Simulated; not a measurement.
# ZrTiGe4: what a guessed cell relaxes into, part 2 of 4

Aim: relax a trial structure of ZrTiGe4 and see where it ends.

DFT PBE, scalar-relativistic, plane waves, PAW. The steps go on from the part before.

### Step 4. Spin check on a coarse mesh

The input, input.yaml:

```yaml
crystal:
  lattice:
    - [0.0, 4.4413490645, 4.5084717914]
    - [2.5936142852, 0.0, 4.5084717914]
    - [2.5936142852, 4.4413490645, 0.0]
  atoms:
    - { symbol: Zr, position: [0.75, 0.75, 0.75], spin: 1.0 }
    - { symbol: Ti, position: [0.5, 0.5, 0.5], spin: 1.0 }
    - { symbol: Ge, position: [0.082377194, 0.417622806, 0.082377194] }
    - { symbol: Ge, position: [0.164902157, 0.835097843, 0.164902157] }
    - { symbol: Ge, position: [0.835097843, 0.164902157, 0.835097843] }
    - { symbol: Ge, position: [0.417622806, 0.082377194, 0.417622806] }
basis:
  ecutwfc: 420
kpoints:
  mp_grid: { grid: [4, 4, 4] }
hamiltonian:
  xc: pbe
scf:
  occupations: { method: gaussian, width: 0.1 }
  lower_state_search: "off"
output:
  forces: true
  stress: true
  eigenvalues: true
  populations: true
magnetization:
  spin_polarized: true
```

Launch:

```sh
dft run input.yaml --threads 1 --pin off --max-ram 2560MiB --backend cpu --events-out ev --progress --plain --runs-dir out
```

The program printed (excerpt; [...] marks lines left out):

```text
[...]
SCF converged after 15 iterations
Magnetization: -0.0000 μB (40.0000 up, 40.0000 down)
Absolute magnetization: 0.0000 μB (∫|ρ↑−ρ↓|, with the PAW one-centre terms)
Spin contamination: 0.0000 ħ² per cell (⟨S²⟩ above its minimum at these occupations)
[...]
        0.000000       0.255571       0.000000
        0.000000       0.000000       0.090648
  P = ⅓ Tr σ = 0.0478 GPa (0.478 kbar)
--- Band table (eV; the first three rows and the last of 36) ---
[...]
--- Löwdin populations: 6 sites ---
  site symbol       q [e]    m [muB]
     0     Zr     11.7710    -0.0000
     1     Ti     11.4049    -0.0000
     2     Ge     14.1598     0.0000
     3     Ge     14.1405     0.0000
     4     Ge     14.1405     0.0000
     5     Ge     14.1598     0.0000
  spilling = 0.002795 (of n_electrons = 80.000000)
```

It took 41 s on 1 thread of Intel Xeon at 2.70GHz, shared host; peak memory 0.48 GiB.

Site by site:

| atom | Löwdin electrons |
| --- | --- |
| Zr1 | 11.77 |
| Ti2 | 11.41 |
| Ge3 | 14.16 |
| Ge4 | 14.14 |
| Ge5 | 14.14 |
| Ge6 | 14.16 |

The Löwdin counts miss 0.22 of the 80 electrons, which the atomic orbitals do not span, so they are no charges.

The same cell is solved with trial moments on Ti and Zr. The largest site moment that stays is 0.00 μB and the cell's total 0.00 μB. The workflow keeps spin only above 0.25 μB on a site, so the next run goes without spin.

(Continued in part 3 of 4.)
